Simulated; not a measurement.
# LuGa5Co: from the listed structure to its properties

The task, for LuGa5Co: relax cell and atoms and see whether it has a gap, which orbitals make up the states near it and how charge is shared.

Method: DFT r2SCAN, scalar-relativistic, plane waves, PAW.

**The experiment to reproduce.**

From “Single Crystal Growth, Transport, and Electronic Band Structure of YCoGa5”, 2013, arxiv:1307.3643, for a bulk crystal of LuGa5Co: lattice constant a 4.184 ± 0.003 Å; lattice constant c 6.718 ± 0.007 Å.

The runs below are set against these values where they give the same quantity.

**1. The structure to begin with**

It takes space group P4/mmm (No. 123, tetragonal). The conventional cell has a = 4.205 Å, b = 4.205 Å, c = 6.751 Å, α = 90.00°, β = 90.00°, γ = 90.00°. Lu (site symmetry 4/mmm) has 12 Ga at 2.96 to 2.97 Å and 2 Co at 3.38 Å in its first shell of neighbours. Around Ga (site symmetry 2mm) lie 2 Co at 2.47 Å and 7 Ga at 2.60 to 2.97 Å and 2 Lu at 2.96 Å. Around Ga (site symmetry 4/mmm) lie 8 Ga at 2.96 Å and 4 Lu at 2.97 Å. Co (site symmetry 4/mmm) has 8 Ga at 2.47 Å in its first shell of neighbours.

Structure file:

```xyz
7
Lattice="4.2053 0.0000 0.0000 0.0000 4.2053 0.0000 0.0000 0.0000 6.7510" Properties=species:S:1:pos:R:3 pbc="T T T"
Lu    0.0000    0.0000    0.0000
Ga    0.0000    2.1026    2.0775
Ga    0.0000    2.1026    4.6735
Ga    2.1026    0.0000    2.0775
Ga    2.1026    0.0000    4.6735
Ga    2.1026    2.1026    0.0000
Co    0.0000    0.0000    3.3755
```

The structure comes from the Materials Project (structure only).

**2. A first look at the start**

input.yaml

```yaml
crystal:
  lattice:
    - [4.205297, 0.0, 0.0]
    - [0.0, 4.205297, 0.0]
    - [0.0, 0.0, 6.751003]
  atoms:
    - { symbol: Lu, position: [0.0, 0.0, 0.0] }
    - { symbol: Ga, position: [0.0, 0.5, 0.307732] }
    - { symbol: Ga, position: [0.0, 0.5, 0.692268] }
    - { symbol: Ga, position: [0.5, 0.0, 0.307732] }
    - { symbol: Ga, position: [0.5, 0.0, 0.692268] }
    - { symbol: Ga, position: [0.5, 0.5, 0.0] }
    - { symbol: Co, position: [0.0, 0.0, 0.5] }
basis:
  ecutwfc: 500
kpoints:
  mp_grid: { grid: [4, 4, 4] }
hamiltonian:
  xc: r2scan
scf:
  occupations: { method: gaussian, width: 0.1 }
output:
  forces: true
  stress: true
  eigenvalues: true
```

Command:

```console
$ dft run input.yaml --threads 4 --pin off --max-ram 10240MiB --backend cpu --events-out ev --progress --plain --runs-dir out
```

Standard output, cut to the lines that bear on the results:

```text
Warning: RAYON_NUM_THREADS=4 ignored (pool sized by the plan → 4); use --threads N
[...]
Pseudopotentials: kind: paw
Pseudopotential: Lu, paw, valence charge 25, recommended cutoff 500 eV (meta_gga), Lu.paw
Pseudopotential: Ga, paw, valence charge 13, recommended cutoff 500 eV (meta_gga), Ga.paw
Pseudopotential: Co, paw, valence charge 17, recommended cutoff 500 eV (meta_gga), Co.paw
Functional definition: r2SCAN
[...]
Crystal: 7 atoms, lattice volume = 119.388 Å³
Basis set: ecut = 500 eV, 3009 PW (Γ), exchange–correlation on 128×128×200 points (64 copies of the dense FFT grid, shifted against one another)
Bands: 65, of which v1, the nominal top of the filled ones, is band 54 counted from 1 (53 counted from 0)
Symmetry: 16 space group operations
Space group: P4/mmm (ITA 123), of the structure as read, at distance tolerance 4.9e-5 Å
k-points: 18 of 64
[...]
SCF iter   1: F=—  HF=-38829.379738 eV  |F-HF|=—  |Δ(HF+E_count)|=         —  Δρ=2.38e-2  dr2=6.13e-1  dr2_τ=6.28e-2  ethr=1.77e-3  ⟨swp⟩=5.8  Hψ=5057  notcnv=0  defer=3
[...]
SCF iter  10: F=-38829.415033 eV  HF=-38829.415033 eV  |F-HF|=1.63e-8  |Δ(HF+E_count)|=   3.83e-8  Δρ=4.77e-6  dr2=1.34e-8  dr2_τ=2.98e-9  ethr=9.35e-11  ⟨swp⟩=12.8  Hψ=7336  notcnv=0
[...]
SCF converged after 10 iterations
Free energy (F): -38829.415033 eV
[...]
E sigma→0 (E₀):  -38829.407114 eV
Entropy (-TS):   -0.015837 eV (-2.262 meV/atom)
Fermi energy:    12.787272 eV
[...]
--- Forces (eV/Å), atoms counted from 1 ---
  atom   1  Lu    -0.00000000    -0.00000000    -0.00000000
  atom   2  Ga    -0.00000000     0.00000000     0.10545795
  atom   3  Ga     0.00000000     0.00000000    -0.10545795
  atom   4  Ga     0.00000000     0.00000000     0.10545795
  atom   5  Ga    -0.00000000     0.00000000    -0.10545795
  atom   6  Ga    -0.00000000    -0.00000000    -0.00000000
  atom   7  Co     0.00000000     0.00000000     0.00000000
[...]
--- Stress (GPa, compression-positive) ---
       -4.323855       0.000000      -0.000000
        0.000000      -4.323855       0.000000
       -0.000000       0.000000      -4.475255
  P = ⅓ Tr σ = -4.3743 GPa (-43.743 kbar)
--- Band table (eV; the first three rows and the last of 18) ---
[...]
```

It took 8 s on 4 threads of AMD EPYC 7R43 (Zen 3), shared host; peak memory 0.86 GiB.

From the probe: pressure -4.4 GPa, largest force 0.11 eV/Å, gap on this mesh none (metal). By this gap the next run takes a mesh of 8×8×6.

**3. Relaxing cell and atoms**

input.yaml, as its differences from that of step 2:

```diff
@@ -16,3 +16,3 @@
 kpoints:
-  mp_grid: { grid: [4, 4, 4] }
+  mp_grid: { grid: [8, 8, 6] }
 hamiltonian:
@@ -25 +25,10 @@
   eigenvalues: true
+  write_density: true
+  write_potential: true
+  elf: true
+  volumetric_format: npy
+relax:
+  adjacent_minimum: "off"
+  f_tol: 0.005
+  max_steps: 80
+  cell: { stress_tol: 0.05 }
```

Command:

```console
$ dft run input.yaml --threads 4 --pin off --max-ram 10240MiB --backend cpu --events-out ev --progress --plain --runs-dir out
```

Standard output:

```text
Warning: RAYON_NUM_THREADS=4 ignored (pool sized by the plan → 4); use --threads N
Engine: dft, x86_64-unknown-linux-gnu
Pseudopotentials: kind: paw
Pseudopotential: Lu, paw, valence charge 25, recommended cutoff 500 eV (meta_gga), Lu.paw
Pseudopotential: Ga, paw, valence charge 13, recommended cutoff 500 eV (meta_gga), Ga.paw
Pseudopotential: Co, paw, valence charge 17, recommended cutoff 500 eV (meta_gga), Co.paw
Functional definition: r2SCAN
  parameter k0 = 0.174
  parameter k1 = 0.065
  parameter a1 = 4.9479
  exchange = r2scan_x(k0 = k0, k1 = k1, a1 = a1)
  correlation = r2scan_c
Crystal: 7 atoms, lattice volume = 119.388 Å³
Basis set: ecut = 500 eV, 3009 PW (Γ), exchange–correlation on 128×128×200 points (64 copies of the dense FFT grid, shifted against one another)
Bands: 65, of which v1, the nominal top of the filled ones, is band 54 counted from 1 (53 counted from 0)
Symmetry: 16 space group operations
Space group: P4/mmm (ITA 123), of the structure as read, at distance tolerance 4.9e-5 Å
k-points: 60 of 384
Non-local potential: Lu, projectors of the file, l = 0: 3, l = 1: 2, l = 2: 2, l = 3: 3
Non-local potential: Ga, projectors of the file, l = 0: 2, l = 1: 2, l = 2: 3, l = 3: 1
Non-local potential: Co, projectors of the file, l = 0: 3, l = 1: 2, l = 2: 3, l = 3: 1
PAW form: soft (Blöchl's): semilocal exchange-correlation on the pseudo side does not see the compensation charge
PAW frozen core: Lu, regenerated for the run's functional (the file was generated under x = pbe(κ = 0.804, μ = 0.2195149727645171), c = pbe(β = 0.06672455060314922))
PAW frozen core: Ga, regenerated for the run's functional (the file was generated under x = pbe(κ = 0.804, μ = 0.2195149727645171), c = pbe(β = 0.06672455060314922))
PAW frozen core: Co, regenerated for the run's functional (the file was generated under x = pbe(κ = 0.804, μ = 0.2195149727645171), c = pbe(β = 0.06672455060314922))
PAW one-centre angular grid: Lu, 974 points (default); XC on 160 Gauss nodes
PAW one-centre angular grid: Ga, 590 points (default); XC on 160 Gauss nodes
PAW one-centre angular grid: Co, 590 points (default); XC on 160 Gauss nodes
Initial density: superposition of atomic densities (neutral atoms: chi_scale 0, normalization atom), corrected by the library's trained network
Initial wavefunctions: pseudopotential atomic-orbital guess
Functional: x = r2scan, c = r2scan; τ floored in thin density (d = 2e-4 eV/Å³)
SCF iter   1: F=—  HF=-38829.549255 eV  |F-HF|=—  |Δ(HF+E_count)|=         —  Δρ=2.46e-2  dr2=6.93e-1  dr2_τ=6.25e-2  ethr=1.77e-3  ⟨swp⟩=6.0  Hψ=16888  notcnv=0  defer=15
preconditioner: auto → LDOS  [metal: Δε(μ)=0.064 eV  Ē_g=15.262 eV  σ=0.100 eV  W_gap=0.35  n_scr=36 (ndim 8)  ℏωp=33.5 eV  f_vac=0.012  D(μ)=1.41/eV (n_scr^D=2)  β→1.0]
SCF iter   2: F=—  HF=-38829.872495 eV  |F-HF|=—  |Δ(HF+E_count)|=   3.23e-1  Δρ=2.37e-2  dr2=4.60e-1  dr2_τ=1.97e-2  ethr=6.48e-4  ⟨swp⟩=3.6  Hψ=9662  notcnv=0  defer=255
SCF iter   3: F=—  HF=-38829.607637 eV  |F-HF|=—  |Δ(HF+E_count)|=   2.65e-1  Δρ=7.08e-3  dr2=3.78e-2  dr2_τ=2.36e-3  ethr=4.30e-4  ⟨swp⟩=3.0  Hψ=10716  notcnv=0  defer=249
SCF iter   4: F=—  HF=-38829.575545 eV  |F-HF|=—  |Δ(HF+E_count)|=   3.21e-2  Δρ=2.56e-3  dr2=6.29e-3  dr2_τ=2.14e-4  ethr=3.54e-5  ⟨swp⟩=3.0  Hψ=9083  notcnv=0  defer=255
SCF iter   5: F=—  HF=-38829.573134 eV  |F-HF|=—  |Δ(HF+E_count)|=   2.41e-3  Δρ=5.85e-4  dr2=3.19e-4  dr2_τ=3.41e-5  ethr=5.88e-6  ⟨swp⟩=3.0  Hψ=7742  notcnv=0  defer=255
SCF iter   6: F=—  HF=-38829.573159 eV  |F-HF|=—  |Δ(HF+E_count)|=   2.52e-5  Δρ=2.78e-4  dr2=7.38e-5  dr2_τ=2.85e-6  ethr=2.98e-7  ⟨swp⟩=2.7  Hψ=7450  notcnv=0  defer=255
SCF iter   7: F=—  HF=-38829.573186 eV  |F-HF|=—  |Δ(HF+E_count)|=   2.70e-5  Δρ=3.89e-4  dr2=1.36e-4  dr2_τ=5.44e-7  ethr=6.90e-8  ⟨swp⟩=2.0  Hψ=6758  notcnv=0  defer=255
SCF iter   8: F=—  HF=-38829.573178 eV  |F-HF|=—  |Δ(HF+E_count)|=   7.99e-6  Δρ=1.70e-4  dr2=2.67e-5  dr2_τ=1.24e-6  ethr=6.90e-8  ⟨swp⟩=2.0  Hψ=4310  notcnv=0  defer=255
SCF iter   9: F=—  HF=-38829.573176 eV  |F-HF|=—  |Δ(HF+E_count)|=   1.59e-6  Δρ=4.10e-5  dr2=1.55e-6  dr2_τ=6.41e-8  ethr=2.50e-8  ⟨swp⟩=2.0  Hψ=5649  notcnv=0  defer=255
SCF iter  10: F=-38829.573176 eV  HF=-38829.573176 eV  |F-HF|=6.88e-9  |Δ(HF+E_count)|=   7.98e-8  Δρ=4.19e-6  dr2=8.14e-9  dr2_τ=1.07e-9  ethr=9.35e-11  ⟨swp⟩=16.5  Hψ=42043  notcnv=0
SCF 1 converged in 10 iterations: F = -38829.573176 eV  dr2 = 8.14e-9
relax step   1: F+E_penalty+E_count = -38829.57317615 eV  Δ(F+E_penalty+E_count) = +0.000e0 eV  max|allowed force component| = 1.613e-1 eV/Å  Δτ_max = 0.0000 Å  P = -4.148 GPa  Ω = 119.388 Å³  (10 SCF iters, dr2 threshold 1.00e-7 eV, accepted)
[... 17 lines left out ...]
relax step   2: F+E_penalty+E_count = -38829.62605522 eV  Δ(F+E_penalty+E_count) = -5.288e-2 eV  max|allowed force component| = 2.802e-1 eV/Å  Δτ_max = 0.0205 Å  P = +1.080 GPa  Ω = 112.885 Å³  energy of the carried Pulay correction = +3.191e-3 eV  (9 SCF iters, dr2 threshold 7.00e-7 eV, accepted)
[... 14 lines left out ...]
relax step   3: F+E_penalty+E_count = -38829.64420259 eV  Δ(F+E_penalty+E_count) = -1.815e-2 eV  max|allowed force component| = 4.774e-2 eV/Å  Δτ_max = 0.0225 Å  P = -0.159 GPa  Ω = 114.443 Å³  energy of the carried Pulay correction = +2.411e-3 eV  (8 SCF iters, dr2 threshold 7.00e-7 eV, accepted)
[... 9 lines left out ...]
relax step   4: F+E_penalty+E_count = -38829.64478993 eV  Δ(F+E_penalty+E_count) = -5.873e-4 eV  max|allowed force component| = 2.196e-2 eV/Å  Δτ_max = 0.0013 Å  P = -0.064 GPa  Ω = 114.375 Å³  energy of the carried Pulay correction = +2.445e-3 eV  (4 SCF iters, dr2 threshold 6.53e-7 eV, accepted)
[... 9 lines left out ...]
relax step   5: F+E_penalty+E_count = -38829.64495361 eV  Δ(F+E_penalty+E_count) = -1.637e-4 eV  max|allowed force component| = 7.825e-5 eV/Å  Δτ_max = 0.0011 Å  P = -0.000 GPa  Ω = 114.335 Å³  energy of the carried Pulay correction = +2.464e-3 eV  (5 SCF iters, dr2 threshold 1.27e-7 eV, accepted)
[... 13 lines left out ...]
relax step   6: F+E_penalty+E_count = -38829.64281709 eV  Δ(F+E_penalty+E_count) = +2.137e-3 eV  max|allowed force component| = 1.620e-4 eV/Å  Δτ_max = 0.0000 Å  P = -0.021 GPa  Ω = 114.335 Å³  stress off target by 2.23e-2 GPa  SCF on the basis re-selected at this cell (its energy is not comparable with the rows above)  (9 SCF iters)
basis re-selected at this cell: Δ(F+E_penalty+E_count) = +2.137e-3 eV, ΔP = -0.020 GPa vs the last step (what re-selecting the basis moved, of the pressure what is left beyond the Pulay correction that the steps carried, after the strain that the cell walked since its last selection, with what the two solves' SCF thresholds leave and, on support functions, any second-order correction that the steps lacked; it is no measure of the basis error at this ecutwfc). This SCF's stress stands 2.23e-2 GPa from its target on what of the cell is left free (relax.cell.stress_tol is 5.00e-2 GPa) and its largest allowed force component is 1.62e-4 eV/Å (relax.f_tol is 5.00e-3 eV/Å): within both
SCF converged after 9 iterations
Free energy (F): -38829.642817 eV
Harris-Foulkes:  -38829.642817 eV  (|F-HF|=2.91e-11)
Internal energy: -38829.634016 eV  (E = F + TS)
E sigma→0 (E₀):  -38829.638417 eV
Entropy (-TS):   -0.008801 eV (-1.257 meV/atom)
Fermi energy:    13.615730 eV
--- Per-component energies (eV) ---
  E_band       = -331.419060
  E_kinetic    = 1461.407546
  E_local      = -18562.837728  (includes V_loc(G=0)·N_el)
  E_nonlocal   = 3152.786633
  E_hartree    = 8328.341756
  E_xc         = -690.326546
  E_vxc        = -829.984321  (∫ρ·V_xc dr)
  E_paw        = -18918.870597  (= ΣΔE_a)
  E_vpaw       = -2257.023617  (= ΣTr[D̂ρ^β])
  E_aug_tail   = -0.000136  (compensation charges beyond the density's cutoff)
  E_vtau       = 47.549186  (kinetic-family band-sum trace: ∫τ·v_τ [+ j·A + Jᵃ·Aᵃ] dr)
  E_ewald      = -13597.251911
  E_core_change = -2.883032  (= ΣΔE_core)
  E_smearing   = -0.008801  (= −TS)
  E_closure    = -0.000000  (closes the sum)
  Σ components = -38829.642817   (vs F -38829.642817, Δ=0.00e0)
--- Forces (eV/Å), atoms counted from 1 ---
  atom   1  Lu     0.00000000    -0.00000000     0.00000000
  atom   2  Ga     0.00000000    -0.00000000    -0.00016200
  atom   3  Ga    -0.00000000     0.00000000     0.00016200
  atom   4  Ga    -0.00000000     0.00000000    -0.00016200
  atom   5  Ga     0.00000000    -0.00000000     0.00016200
  atom   6  Ga     0.00000000     0.00000000     0.00000000
  atom   7  Co     0.00000000     0.00000000     0.00000000
  max |Σ_I F_I| component: 2.08e-17 eV/Å
--- Stress (GPa, compression-positive) ---
       -0.022285       0.000000      -0.000000
        0.000000      -0.022285      -0.000000
       -0.000000      -0.000000      -0.017846
  P = ⅓ Tr σ = -0.0208 GPa (-0.208 kbar)
--- Band table (eV; the first three rows and the last of 60) ---
  k-point 0: bands = ["-84.5379", "-46.4327", "-46.4327", "-46.3385", "-44.0787", "-14.2029", "-14.1841", "-14.1841", "-2.1210", "-2.0542", "-2.0251", "-1.9926", "-1.9887", "-1.9710", "-1.9710", "-1.9603", "-1.9603", "-1.9287", "-1.8338", "-1.8220", "-1.8220", "-1.8135", "-1.8020", "-1.7669", "-1.7135", "-1.7060", "-1.7060", "-1.6834", "-1.6333", "-1.6333", "-1.5944", "-1.5827", "-1.5482", "1.8110", "5.3554", "5.7920", "8.4989", "8.6267", "8.6477", "8.6477", "8.6668", "8.6668", "8.6762", "8.6763", "10.7638", "10.7638", "11.1904", "11.1904", "11.2710", "11.5293", "12.1200", "13.3673", "14.3562", "14.3562", "15.0207", "15.3055", "15.4467", "15.8435", "15.8435", "16.5706", "17.3877", "18.7652", "19.2370", "19.4141", "19.4141"]
[... 3 lines left out ...]
--- Relaxed structure (5 steps of the walk, 5 accepted, 1 SCFs on fresh bases) ---
  F+E_penalty+E_count = -38829.64281709 eV   max|allowed force component| = 1.620e-4 eV/Å   (the final SCF, on the basis selected at the relaxed cell)
  cell:  # Å, volume = 114.3353 Å³
    - [4.1418505483976045, 1.0896888130440326e-33, -2.518620369771585e-34]
    - [1.0896888130440326e-33, 4.1418505483976045, -4.728838245285424e-34]
    - [-8.251601745534737e-36, -7.591473605891959e-34, 6.664869747672768]
  atoms:
    - { symbol: Lu, position: [9.613013022710111e-33, 1.3535100076037248e-35, -9.17706744558024e-21] }
    - { symbol: Ga, position: [-3.761949189255952e-33, 0.5, 0.30837906501186146] }
    - { symbol: Ga, position: [-3.7962974756740215e-33, 0.5, 0.6916209349881387] }
    - { symbol: Ga, position: [0.5, -2.9458159982571698e-36, 0.30837906501186146] }
    - { symbol: Ga, position: [0.5, -2.9458159982571805e-36, 0.6916209349881387] }
    - { symbol: Ga, position: [0.5, 0.5, -9.17706744558024e-21] }
    - { symbol: Co, position: [-3.734250851844118e-33, 1.2554758707496875e-36, 0.5000000000000001] }
```

Wall time 2.1 min (4 threads of AMD EPYC 7R43 (Zen 3), shared host); peak memory 1.1 GiB.

Step by step:

```csv
step,E - E(step 1) (eV/cell),largest force component (eV/Å),pressure (GPa),volume (Å³)
1,0.0000,0.1613,-4.15,119.39
2,-0.0529,0.2802,1.08,112.89
3,-0.0710,0.0477,-0.16,114.44
4,-0.0716,0.0220,-0.06,114.37
5,-0.0718,0.0001,0.00,114.34
6,-0.0696,0.0002,-0.02,114.34
```

Step 1 is the start. Step 6 repeats the geometry before it on a plane-wave basis chosen anew for that cell, so its energy need not be comparable with the rows above.

|  | before | after | change |
| --- | --- | --- | --- |
| a (Å) | 4.205 | 4.142 | -1.5 % |
| b (Å) | 4.205 | 4.142 | -1.5 % |
| c (Å) | 6.751 | 6.665 | -1.3 % |
| volume (Å³/atom) | 17.06 | 16.33 | -4.2 % |
| shortest distance (Å) | 2.471 | 2.433 | -1.5 % |
| space group (0.01 Å) | P4/mmm | P4/mmm | same |

Forces and stress were held to the start's 16 operations: a distortion of lower symmetry was not tested.

Density in a lattice plane of the grid's cell (edges 4.14 and 6.66 Å, at 0.000 of the third edge), which holds Lu and Ga and Co.

Ten even steps from ' ' (0.13 e/Å³) to '@' (57.09 e/Å³):
```
==::                      ::
                            
                            
                            
              ..            
            --##--          
            ..--..          
                            
--..                      ..
@@==                      ==
--..                      ..
                            
            ..--..          
            --##--          
              ..            
                            
                            
                            
==::                      ::
%%==..                  ..==
```
Columns run along the first of these edges and rows up along the second, over one cell in 14 and 20 even steps from the bottom left corner. Atoms in the plane (fractional): Lu at (0.00, 1.00), Ga at (0.50, 0.31), Ga at (0.50, 0.69), Co at (1.00, 0.50).

ELF in the same plane.

Values, 12 rows by 8 columns:
```
0.85 0.70 0.12 0.28 0.43 0.28 0.12 0.70
0.17 0.11 0.26 0.36 0.31 0.36 0.26 0.11
0.23 0.34 0.38 0.19 0.05 0.19 0.38 0.34
0.19 0.28 0.37 0.13 0.13 0.13 0.37 0.28
0.51 0.23 0.33 0.30 0.22 0.30 0.33 0.23
0.98 0.56 0.22 0.50 0.48 0.50 0.22 0.56
0.51 0.23 0.33 0.30 0.22 0.30 0.33 0.23
0.19 0.28 0.37 0.13 0.13 0.13 0.37 0.28
0.23 0.34 0.38 0.19 0.05 0.19 0.38 0.34
0.17 0.11 0.26 0.36 0.31 0.36 0.26 0.11
0.85 0.70 0.12 0.28 0.43 0.28 0.12 0.70
0.78 0.85 0.26 0.14 0.32 0.14 0.26 0.85
```
Columns run along the first of these edges and rows up along the second, over one cell in 8 and 12 even steps from the bottom left corner. Atoms in the plane (fractional): Lu at (0.00, 1.00), Ga at (0.50, 0.31), Ga at (0.50, 0.69), Co at (1.00, 0.50).

Both are smooth fields of the valence electrons: close to the nuclei they are not physical.

Outside the cores ELF peaks at 0.51 between the atoms, 1.4 Å from Ga; 0.50 on the Ga–Ga line, 1.4 Å from Ga; 0.48 beside Ga, off the lines to its neighbours, 1.3 Å from Ga.

[end of part 1 of 2]
